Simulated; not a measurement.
# Na3Ca: a listed cell, distorted in several ways

Aim: see how energy, forces, stress and gap of Na3Ca answer to moves of single atoms, random distortions, further strains and shifts, distortions that keep the symmetry. Nothing is relaxed unless a step says so.

Method: DFT PBEsol, scalar-relativistic, plane waves, PAW.

## Step 1: The structure to begin with

The structure is cubic, space group Pm-3m (No. 221). Conventional cell: a = 5.355 Å, b = 5.355 Å, c = 5.355 Å, α = 90.00°, β = 90.00°, γ = 90.00°. Around Na (site symmetry 4/mmm) lie 8 Na at 3.79 Å and 4 Ca at 3.79 Å. Ca (site symmetry m-3m) has 12 Na at 3.79 Å as nearest neighbours.

As a file:

```cif
data_structure
_symmetry_space_group_name_H-M 'P 1'
_symmetry_Int_Tables_number 1
_cell_length_a 5.3546
_cell_length_b 5.3546
_cell_length_c 5.3546
_cell_angle_alpha 90.000
_cell_angle_beta 90.000
_cell_angle_gamma 90.000
_cell_volume 153.53
loop_
_atom_site_label
_atom_site_type_symbol
_atom_site_fract_x
_atom_site_fract_y
_atom_site_fract_z
_atom_site_occupancy
Na1 Na 0.00000 0.50000 0.50000 1
Na2 Na 0.50000 0.00000 0.50000 1
Na3 Na 0.50000 0.50000 0.00000 1
Ca1 Ca 0.00000 0.00000 0.00000 1
```

The structure comes from the Materials Project (structure only).

## Step 2: A distortion that keeps the symmetry

What differs from the listed cell: strain xx, yy, zz, yz, xz, xy = -4.0, -4.0, -4.0, +0.0, +0.0, +0.0 %.

input.yaml reads:

```yaml
crystal:
  lattice:
    - [5.1424757179, 0.0, 0.0]
    - [0.0, 5.1424757179, 0.0]
    - [0.0, 0.0, 5.1424757179]
  atoms:
    - { symbol: Na, position: [0.0, 0.5, 0.5] }
    - { symbol: Na, position: [0.5, 0.0, 0.5] }
    - { symbol: Na, position: [0.5, 0.5, 0.0] }
    - { symbol: Ca, position: [0.0, 0.0, 0.0] }
basis:
  ecutwfc: 420
kpoints:
  mp_grid: { grid: [8, 8, 8] }
hamiltonian:
  xc: pbesol
scf:
  occupations: { method: gaussian, width: 0.1 }
output:
  forces: true
  stress: true
  eigenvalues: true
```

On the command line:

```bash
> dft run input.yaml --threads 1 --pin off --max-ram 1331MiB --backend cpu --events-out ev --progress --plain --runs-dir out
```

The program printed (excerpt; [...] marks lines left out):

```text
Warning: RAYON_NUM_THREADS=1 ignored (pool sized by the plan → 1); use --threads N
[...]
Pseudopotentials: kind: paw
Pseudopotential: Na, paw, valence charge 9, recommended cutoff 420 eV (normal), Na.paw
Pseudopotential: Ca, paw, valence charge 10, recommended cutoff 420 eV (normal), Ca.paw
Functional definition: PBEsol
[...]
Crystal: 4 atoms, lattice volume = 135.993 Å³
Basis set: ecut = 420 eV, 2601 PW (Γ), exchange–correlation on 72×72×72 points (8 copies of the dense FFT grid, shifted against one another)
Bands: 23, of which v1, the nominal top of the filled ones, is band 19 counted from 1 (18 counted from 0)
Symmetry: 48 space group operations
Space group: Pm-3m (ITA 221), of the structure as read, at distance tolerance 5.1e-5 Å
k-points: 35 of 512
[...]
SCF iter   1: F=—  HF=-6221.002231 eV  |F-HF|=—  |Δ(HF+E_count)|=         —  Δρ=2.25e-3  dr2=7.22e-3  ethr=1.77e-3  ⟨swp⟩=6.9  Hψ=4218  notcnv=0
[...]
SCF iter   6: F=-6220.998822 eV  HF=-6220.998822 eV  |F-HF|=2.64e-8  |Δ(HF+E_count)|=   1.72e-7  Δρ=5.40e-6  dr2=7.57e-8  ethr=2.70e-10  ⟨swp⟩=4.7  Hψ=3273  notcnv=0
[...]
SCF converged after 6 iterations
Free energy (F): -6220.998822 eV
[...]
E sigma→0 (E₀):  -6220.991391 eV
Entropy (-TS):   -0.014862 eV (-3.715 meV/atom)
Fermi energy:    3.225658 eV
[...]
--- Forces (eV/Å), atoms counted from 1 ---
  atom   1  Na     0.00000000     0.00000000     0.00000000
  atom   2  Na     0.00000000    -0.00000000    -0.00000000
  atom   3  Na     0.00000000     0.00000000     0.00000000
  atom   4  Ca    -0.00000000    -0.00000000     0.00000000
[...]
--- Stress (GPa, compression-positive) ---
        1.222665       0.000000       0.000000
        0.000000       1.222665       0.000000
        0.000000       0.000000       1.222665
  P = ⅓ Tr σ = 1.2227 GPa (12.227 kbar)
--- Band table (eV; the first three rows and the last of 35) ---
  k-point 0: bands = ["-49.1005", "-49.0976", "-49.0976", "-39.2304", "-21.2088", "-21.2088", "-21.2088", "-21.1875", "-21.1875", "-21.1875", "-21.1745", "-21.1745", "-21.1745", "-20.2844", "-20.2844", "-20.2844", "-0.5505", "3.7194", "3.7194", "4.9023", "4.9023", "4.9023", "5.2519"]
[...]
```

It took 5.7 s on 1 thread of an Arm CPU, shared host; peak memory 0.37 GiB.

## Step 3: One atom moved

What differs from the listed cell: atom 3 (Na) moved by 0.23 Å.

input.yaml reads:

```yaml
crystal:
  lattice:
    - [5.354626, 0.0, 0.0]
    - [0.0, 5.354626, 0.0]
    - [0.0, 0.0, 5.354626]
  atoms:
    - { symbol: Na, position: [0.0, 0.5, 0.5] }
    - { symbol: Na, position: [0.5, 0.0, 0.5] }
    - { symbol: Na, position: [0.5, 0.5420197414, 0.0] }
    - { symbol: Ca, position: [0.0, 0.0, 0.0] }
basis:
  ecutwfc: 420
kpoints:
  mp_grid: { grid: [8, 8, 8] }
hamiltonian:
  xc: pbesol
scf:
  occupations: { method: gaussian, width: 0.1 }
output:
  forces: true
  stress: true
  eigenvalues: true
```

On the command line:

```bash
> dft run input.yaml --threads 1 --pin off --max-ram 1331MiB --backend cpu --events-out ev --progress --plain --runs-dir out
```

The program printed (excerpt; [...] marks lines left out):

```text
Warning: RAYON_NUM_THREADS=1 ignored (pool sized by the plan → 1); use --threads N
[...]
[... 4 set-up lines as earlier in the session ...]
[...]
Crystal: 4 atoms, lattice volume = 153.528 Å³
Basis set: ecut = 420 eV, 2969 PW (Γ), exchange–correlation on 72×72×72 points (8 copies of the dense FFT grid, shifted against one another)
Bands: 23, of which v1, the nominal top of the filled ones, is band 19 counted from 1 (18 counted from 0)
Symmetry: 4 space group operations
Space group: Pmm2 (ITA 25), of the structure as read, at distance tolerance 5.4e-5 Å
k-points: 125 of 512 (time reversal used)
[...]
the search or the solves at the SCF's close seem to have found levels that the self-consistency loop had missed (the run counts 2). By its estimate they hold under 1e-12 electrons; where the run keeps them, the occupations were computed again with them
[...]
SCF converged after 7 iterations
Free energy (F): -6221.019393 eV
[...]
E sigma→0 (E₀):  -6221.012020 eV
Entropy (-TS):   -0.014746 eV (-3.686 meV/atom)
Fermi energy:    2.575958 eV
[...]
--- Forces (eV/Å), atoms counted from 1 ---
  atom   1  Na     0.00000000     0.00974724     0.00000000
  atom   2  Na     0.00000000     0.06740787     0.00000000
  atom   3  Na     0.00000000    -0.23839123     0.00000000
  atom   4  Ca     0.00000000     0.16123180     0.00000000
[...]
--- Stress (GPa, compression-positive) ---
       -0.134779       0.000000       0.000000
        0.000000      -0.182220       0.000000
        0.000000       0.000000      -0.189384
  P = ⅓ Tr σ = -0.1688 GPa (-1.688 kbar)
--- Band table (eV; the first three rows and the last of 125) ---
[... band rows left out ...]
[...]
```

It took 50 s on 1 thread of an Arm CPU, shared host; peak memory 0.57 GiB.

## Step 4: A distortion that keeps the symmetry

Against the listed cell: strain xx, yy, zz, yz, xz, xy = +1.8, +1.8, +1.8, +0.0, +0.0, +0.0 %.

input.yaml reads:

```yaml
crystal:
  lattice:
    - [5.4517053694, 0.0, 0.0]
    - [0.0, 5.4517053694, 0.0]
    - [0.0, 0.0, 5.4517053694]
  atoms:
    - { symbol: Na, position: [0.0, 0.5, 0.5] }
    - { symbol: Na, position: [0.5, 0.0, 0.5] }
    - { symbol: Na, position: [0.5, 0.5, 0.0] }
    - { symbol: Ca, position: [0.0, 0.0, 0.0] }
basis:
  ecutwfc: 420
kpoints:
  mp_grid: { grid: [8, 8, 8] }
hamiltonian:
  xc: pbesol
scf:
  occupations: { method: gaussian, width: 0.1 }
output:
  forces: true
  stress: true
  eigenvalues: true
```

On the command line:

```bash
> dft run input.yaml --threads 1 --pin off --max-ram 1331MiB --backend cpu --events-out ev --progress --plain --runs-dir out
```

The program printed (excerpt; [...] marks lines left out):

```text
Warning: RAYON_NUM_THREADS=1 ignored (pool sized by the plan → 1); use --threads N
[...]
[... 4 set-up lines as earlier in the session ...]
[...]
Crystal: 4 atoms, lattice volume = 162.031 Å³
Basis set: ecut = 420 eV, 3119 PW (Γ), exchange–correlation on 80×80×80 points (8 copies of the dense FFT grid, shifted against one another)
Bands: 23, of which v1, the nominal top of the filled ones, is band 19 counted from 1 (18 counted from 0)
[... 1 set-up line as earlier in the session ...]
Space group: Pm-3m (ITA 221), of the structure as read, at distance tolerance 5.5e-5 Å
k-points: 35 of 512
[...]
SCF iter   1: F=—  HF=-6221.024851 eV  |F-HF|=—  |Δ(HF+E_count)|=         —  Δρ=2.01e-3  dr2=8.43e-3  ethr=1.77e-3  ⟨swp⟩=7.1  Hψ=4339  notcnv=0
[...]
SCF iter   6: F=-6221.021481 eV  HF=-6221.021481 eV  |F-HF|=2.50e-8  |Δ(HF+E_count)|=   2.53e-7  Δρ=5.73e-6  dr2=7.97e-8  ethr=2.70e-10  ⟨swp⟩=5.2  Hψ=3405  notcnv=0
[...]
SCF converged after 6 iterations
Free energy (F): -6221.021481 eV
[...]
E sigma→0 (E₀):  -6221.014012 eV
Entropy (-TS):   -0.014938 eV (-3.735 meV/atom)
Fermi energy:    2.312197 eV
[...]
--- Forces (eV/Å), atoms counted from 1 ---
  atom   1  Na     0.00000000     0.00000000     0.00000000
  atom   2  Na    -0.00000000    -0.00000000     0.00000000
  atom   3  Na     0.00000000    -0.00000000    -0.00000000
  atom   4  Ca    -0.00000000    -0.00000000     0.00000000
[...]
--- Stress (GPa, compression-positive) ---
       -0.685222       0.000000       0.000000
        0.000000      -0.685222       0.000000
        0.000000       0.000000      -0.685222
  P = ⅓ Tr σ = -0.6852 GPa (-6.852 kbar)
--- Band table (eV; the first three rows and the last of 35) ---
[... band rows left out ...]
[...]
```

Run time: 7.1 s. Hardware: 1 thread of an Arm CPU, shared host; peak memory 0.4 GiB.

## Step 5: A change within the space group

Against the listed cell: strain xx, yy, zz, yz, xz, xy = -1.2, -1.2, -1.2, +0.0, +0.0, +0.0 %.

Changes to input.yaml since step 4:

```diff
@@ -2,5 +2,5 @@
   lattice:
-    - [5.4517053694, 0.0, 0.0]
-    - [0.0, 5.4517053694, 0.0]
-    - [0.0, 0.0, 5.4517053694]
+    - [5.2909059506, 0.0, 0.0]
+    - [0.0, 5.2909059506, 0.0]
+    - [0.0, 0.0, 5.2909059506]
   atoms:
```

On the command line:

```bash
> dft run input.yaml --threads 1 --pin off --max-ram 1331MiB --backend cpu --events-out ev --progress --plain --runs-dir out
```

The program printed (excerpt; [...] marks lines left out):

```text
Warning: RAYON_NUM_THREADS=1 ignored (pool sized by the plan → 1); use --threads N
[...]
[... 4 set-up lines as earlier in the session ...]
[...]
Crystal: 4 atoms, lattice volume = 148.112 Å³
Basis set: ecut = 420 eV, 2945 PW (Γ), exchange–correlation on 72×72×72 points (8 copies of the dense FFT grid, shifted against one another)
Bands: 23, of which v1, the nominal top of the filled ones, is band 19 counted from 1 (18 counted from 0)
[... 1 set-up line as earlier in the session ...]
Space group: Pm-3m (ITA 221), of the structure as read, at distance tolerance 5.3e-5 Å
k-points: 35 of 512
[...]
SCF iter   1: F=—  HF=-6221.051182 eV  |F-HF|=—  |Δ(HF+E_count)|=         —  Δρ=2.12e-3  dr2=7.81e-3  ethr=1.77e-3  ⟨swp⟩=7.0  Hψ=4270  notcnv=0
[...]
SCF iter   7: F=-6221.047741 eV  HF=-6221.047741 eV  |F-HF|=1.04e-9  |Δ(HF+E_count)|=   3.70e-8  Δρ=2.19e-6  dr2=1.09e-8  ethr=2.70e-10  ⟨swp⟩=6.2  Hψ=3113  notcnv=0
[...]
SCF converged after 7 iterations
Free energy (F): -6221.047741 eV
[...]
E sigma→0 (E₀):  -6221.040275 eV
Entropy (-TS):   -0.014931 eV (-3.733 meV/atom)
Fermi energy:    2.760328 eV
[...]
--- Forces (eV/Å), atoms counted from 1 ---
  atom   1  Na     0.00000000     0.00000000     0.00000000
  atom   2  Na     0.00000000    -0.00000000     0.00000000
  atom   3  Na     0.00000000     0.00000000    -0.00000000
  atom   4  Ca    -0.00000000     0.00000000     0.00000000
[...]
--- Stress (GPa, compression-positive) ---
        0.140546       0.000000       0.000000
        0.000000       0.140546       0.000000
        0.000000       0.000000       0.140546
  P = ⅓ Tr σ = 0.1405 GPa (1.405 kbar)
--- Band table (eV; the first three rows and the last of 35) ---
[... band rows left out ...]
[...]
```

It took 6.4 s on 1 thread of an Arm CPU, shared host; peak memory 0.38 GiB.

## Step 6: Random moves and strain, cell strained

Against the listed cell: strain xx, yy, zz, yz, xz, xy = -5.2, -1.3, -3.4, -0.3, +0.8, +1.9 %; atoms moved by 0.03 Å root mean square, at most 0.04 Å.

input.yaml reads:

```yaml
crystal:
  lattice:
    - [5.0761319017, 0.1028088192, 0.041391259]
    - [0.1028088192, 5.2856048709, -0.0155819617]
    - [0.041391259, -0.0155819617, 5.1737467337]
  atoms:
    - { symbol: Na, position: [0.0057202875, 0.5027284819, 0.5035576714] }
    - { symbol: Na, position: [0.4994397368, 0.0011522747, 0.499004599] }
    - { symbol: Na, position: [0.499426664, 0.495400239, 0.0021663511] }
    - { symbol: Ca, position: [-0.0045866882, 0.000720872, -0.0047286216] }
basis:
  ecutwfc: 420
kpoints:
  mp_grid: { grid: [8, 8, 8] }
hamiltonian:
  xc: pbesol
scf:
  occupations: { method: gaussian, width: 0.1 }
output:
  forces: true
  stress: true
  eigenvalues: true
```

On the command line:

```bash
> dft run input.yaml --threads 1 --pin off --max-ram 1331MiB --backend cpu --events-out ev --progress --plain --runs-dir out
```

The program printed (excerpt; [...] marks lines left out):

```text
Warning: RAYON_NUM_THREADS=1 ignored (pool sized by the plan → 1); use --threads N
[...]
[... 4 set-up lines as earlier in the session ...]
[...]
Crystal: 4 atoms, lattice volume = 138.749 Å³
Basis set: ecut = 420 eV, 2719 PW (Γ), exchange–correlation on 72×72×72 points (8 copies of the dense FFT grid, shifted against one another)
Bands: 23, of which v1, the nominal top of the filled ones, is band 19 counted from 1 (18 counted from 0)
Symmetry: 1 space group operations
Space group: P1 (ITA 1), of the structure as read, at distance tolerance 5.2e-5 Å
k-points: 260 of 512 (time reversal used)
[...]
SCF iter   1: F=—  HF=-6221.009247 eV  |F-HF|=—  |Δ(HF+E_count)|=         —  Δρ=2.23e-3  dr2=7.51e-3  ethr=1.77e-3  ⟨swp⟩=7.1  Hψ=32192  notcnv=0
[...]
SCF iter   7: F=-6221.005930 eV  HF=-6221.005930 eV  |F-HF|=3.59e-9  |Δ(HF+E_count)|=   3.25e-8  Δρ=2.60e-6  dr2=1.55e-8  ethr=2.70e-10  ⟨swp⟩=5.9  Hψ=23244  notcnv=0
[...]
SCF converged after 7 iterations
Free energy (F): -6221.005930 eV
[...]
E sigma→0 (E₀):  -6220.999697 eV
Entropy (-TS):   -0.012467 eV (-3.117 meV/atom)
Fermi energy:    3.113322 eV
[...]
--- Forces (eV/Å), atoms counted from 1 ---
  atom   1  Na    -0.02329474    -0.01411133    -0.03967803
  atom   2  Na    -0.00768251    -0.01076402    -0.01279782
  atom   3  Na    -0.00908345     0.04322942    -0.00085231
  atom   4  Ca     0.04005966    -0.01835391     0.05332752
[...]
--- Stress (GPa, compression-positive) ---
        1.031711      -0.408677      -0.169893
       -0.408677       0.864489       0.034579
       -0.169893       0.034579       0.952218
  P = ⅓ Tr σ = 0.9495 GPa (9.495 kbar)
--- Band table (eV; the first three rows and the last of 260) ---
[... band rows left out ...]
[...]
```

Run time: 78 s. Hardware: 1 thread of an Arm CPU, shared host; peak memory 0.8 GiB.

Sizes of the forces (eV/Å): Na1 0.05, Na2 0.02, Na3 0.04, Ca4 0.07.

## Step 7: A distortion that keeps the symmetry

What differs from the listed cell: strain xx, yy, zz, yz, xz, xy = +1.0, +1.0, +1.0, +0.0, +0.0, +0.0 %.

input.yaml reads:

```yaml
crystal:
  lattice:
    - [5.4066194185, 0.0, 0.0]
    - [0.0, 5.4066194185, 0.0]
    - [0.0, 0.0, 5.4066194185]
  atoms:
    - { symbol: Na, position: [0.0, 0.5, 0.5] }
    - { symbol: Na, position: [0.5, 0.0, 0.5] }
    - { symbol: Na, position: [0.5, 0.5, 0.0] }
    - { symbol: Ca, position: [0.0, 0.0, 0.0] }
basis:
  ecutwfc: 420
kpoints:
  mp_grid: { grid: [8, 8, 8] }
hamiltonian:
  xc: pbesol
scf:
  occupations: { method: gaussian, width: 0.1 }
output:
  forces: true
  stress: true
  eigenvalues: true
  populations: true
```

On the command line:

```bash
> dft run input.yaml --threads 1 --pin off --max-ram 1331MiB --backend cpu --events-out ev --progress --plain --runs-dir out
```

The program printed (excerpt; [...] marks lines left out):

```text
Warning: RAYON_NUM_THREADS=1 ignored (pool sized by the plan → 1); use --threads N
[...]
[... 4 set-up lines as earlier in the session ...]
[...]
Crystal: 4 atoms, lattice volume = 158.044 Å³
Basis set: ecut = 420 eV, 3071 PW (Γ), exchange–correlation on 80×80×80 points (8 copies of the dense FFT grid, shifted against one another)
Bands: 23, of which v1, the nominal top of the filled ones, is band 19 counted from 1 (18 counted from 0)
[... 1 set-up line as earlier in the session ...]
Space group: Pm-3m (ITA 221), of the structure as read, at distance tolerance 5.4e-5 Å
k-points: 35 of 512
[...]
SCF iter   1: F=—  HF=-6221.039390 eV  |F-HF|=—  |Δ(HF+E_count)|=         —  Δρ=2.04e-3  dr2=8.12e-3  ethr=1.77e-3  ⟨swp⟩=7.0  Hψ=4308  notcnv=0
[...]
SCF converged after 6 iterations
Free energy (F): -6221.036083 eV
[...]
E sigma→0 (E₀):  -6221.028613 eV
Entropy (-TS):   -0.014940 eV (-3.735 meV/atom)
Fermi energy:    2.432412 eV
[...]
--- Forces (eV/Å), atoms counted from 1 ---
  atom   1  Na     0.00000000     0.00000000     0.00000000
  atom   2  Na    -0.00000000    -0.00000000     0.00000000
  atom   3  Na     0.00000000     0.00000000    -0.00000000
  atom   4  Ca    -0.00000000    -0.00000000     0.00000000
[...]
--- Stress (GPa, compression-positive) ---
       -0.484171       0.000000       0.000000
        0.000000      -0.484171       0.000000
        0.000000       0.000000      -0.484171
  P = ⅓ Tr σ = -0.4842 GPa (-4.842 kbar)
--- Band table (eV; the first three rows and the last of 35) ---
[... band rows left out ...]
[...]
--- Löwdin populations: 4 sites ---
  site symbol       q [e]
     0     Na      9.1295
     1     Na      9.1295
     2     Na      9.1295
     3     Ca      9.1600
  spilling = 0.012205 (of n_electrons = 37.000000)
```

Run time: 8.8 s. Hardware: 1 thread of an Arm CPU, shared host; peak memory 0.39 GiB.

Per atom:

| atom | Löwdin electrons |
| --- | --- |
| Na1 | 9.13 |
| Na2 | 9.13 |
| Na3 | 9.13 |
| Ca4 | 9.16 |

The Löwdin counts miss 0.45 of the 37 electrons, which the atomic orbitals do not span, so they are no charges.

## Step 8: A distortion of lower symmetry

What differs from the listed cell: strain xx, yy, zz, yz, xz, xy = +5.0, +8.1, +0.6, +0.0, +0.0, +1.0 %; atoms moved by 0.10 Å root mean square, at most 0.16 Å.

input.yaml reads:

```yaml
crystal:
  lattice:
    - [5.6247133354, 0.0512973171, 0.0]
    - [0.0512973171, 5.7897429088, 0.0]
    - [0.0, 0.0, 5.3859505621]
  atoms:
    - { symbol: Na, position: [0.0, 0.5, 0.5108168612] }
    - { symbol: Na, position: [0.5, 0.0, 0.5195153237] }
    - { symbol: Na, position: [0.5, 0.5, -0.0003807066] }
    - { symbol: Ca, position: [0.0, 0.0, -0.0299514782] }
basis:
  ecutwfc: 420
kpoints:
  mp_grid: { grid: [8, 6, 8] }
hamiltonian:
  xc: pbesol
scf:
  occupations: { method: gaussian, width: 0.1 }
output:
  forces: true
  stress: true
  eigenvalues: true
```

On the command line:

```bash
> dft run input.yaml --threads 1 --pin off --max-ram 1331MiB --backend cpu --events-out ev --progress --plain --runs-dir out
```

The program printed (excerpt; [...] marks lines left out):

```text
Warning: RAYON_NUM_THREADS=1 ignored (pool sized by the plan → 1); use --threads N
[...]
[... 4 set-up lines as earlier in the session ...]
[...]
Crystal: 4 atoms, lattice volume = 175.383 Å³
Basis set: ecut = 420 eV, 3417 PW (Γ), exchange–correlation on 80×80×80 points (8 copies of the dense FFT grid, shifted against one another)
Bands: 23, of which v1, the nominal top of the filled ones, is band 19 counted from 1 (18 counted from 0)
Symmetry: 2 space group operations
Space group: P2 (ITA 3), of the structure as read, at distance tolerance 5.6e-5 Å
k-points: 130 of 384 (time reversal used)
[...]
SCF iter   1: F=—  HF=-6220.902053 eV  |F-HF|=—  |Δ(HF+E_count)|=         —  Δρ=2.07e-3  dr2=1.13e-2  ethr=1.77e-3  ⟨swp⟩=7.2  Hψ=16450  notcnv=0
[...]
SCF iter   7: F=-6220.898022 eV  HF=-6220.898022 eV  |F-HF|=3.94e-9  |Δ(HF+E_count)|=   3.40e-8  Δρ=2.78e-6  dr2=2.07e-8  ethr=2.70e-10  ⟨swp⟩=7.0  Hψ=12286  notcnv=0
[...]
SCF converged after 7 iterations
Free energy (F): -6220.898022 eV
[...]
E sigma→0 (E₀):  -6220.890181 eV
Entropy (-TS):   -0.015680 eV (-3.920 meV/atom)
Fermi energy:    1.951952 eV
[...]
--- Forces (eV/Å), atoms counted from 1 ---
  atom   1  Na     0.00000000     0.00000000    -0.10817074
  atom   2  Na     0.00000000     0.00000000    -0.16793351
  atom   3  Na    -0.00000000     0.00000000     0.02153963
  atom   4  Ca    -0.00000000     0.00000000     0.25455082
[...]
--- Stress (GPa, compression-positive) ---
       -1.071978      -0.095255       0.000000
       -0.095255      -1.234648       0.000000
        0.000000       0.000000      -1.087613
  P = ⅓ Tr σ = -1.1314 GPa (-11.314 kbar)
--- Band table (eV; the first three rows and the last of 130) ---
[... band rows left out ...]
[...]
```

It took 49 s on 1 thread of an Arm CPU, shared host; peak memory 0.62 GiB.

Sizes of the forces (eV/Å): Na1 0.11, Na2 0.17, Na3 0.02, Ca4 0.25.

## Step 9: Summary of results

```
step                                    case  energy (meV/atom)  pressure (GPa)  largest force (eV/Å)  gap on the mesh (eV)
   2    a distortion that keeps the symmetry               +0.0             1.2                  0.00                  0.00
   3                          one atom moved               -5.2            -0.2                  0.24                  0.00
   4    a distortion that keeps the symmetry               -5.7            -0.7                  0.00                  0.00
   5         a change within the space group              -12.2             0.1                  0.00                  0.00
   6  random moves and strain, cell strained               -2.1             0.9                  0.07                  0.00
   7    a distortion that keeps the symmetry               -9.3            -0.5                  0.00                  0.00
   8          a distortion of lower symmetry             +25.3*            -1.1                  0.25                  0.00
```

Energies are counted from step 2, with the smearing taken to zero; a star marks another k mesh, which can shift energies by itself, so starred rows don't rank against the others. A gap of 0.00 means none on the mesh at this level.

In words: Among the distorted cells of the listed formula and level the largest force, 0.25 eV/Å, acts on Ca4 in step 8. The pressure is 1.2 GPa in the smallest cell and -1.1 GPa in the largest; between them shape and moved atoms count too. The distorted cells of the listed formula and level show no gap on the mesh.
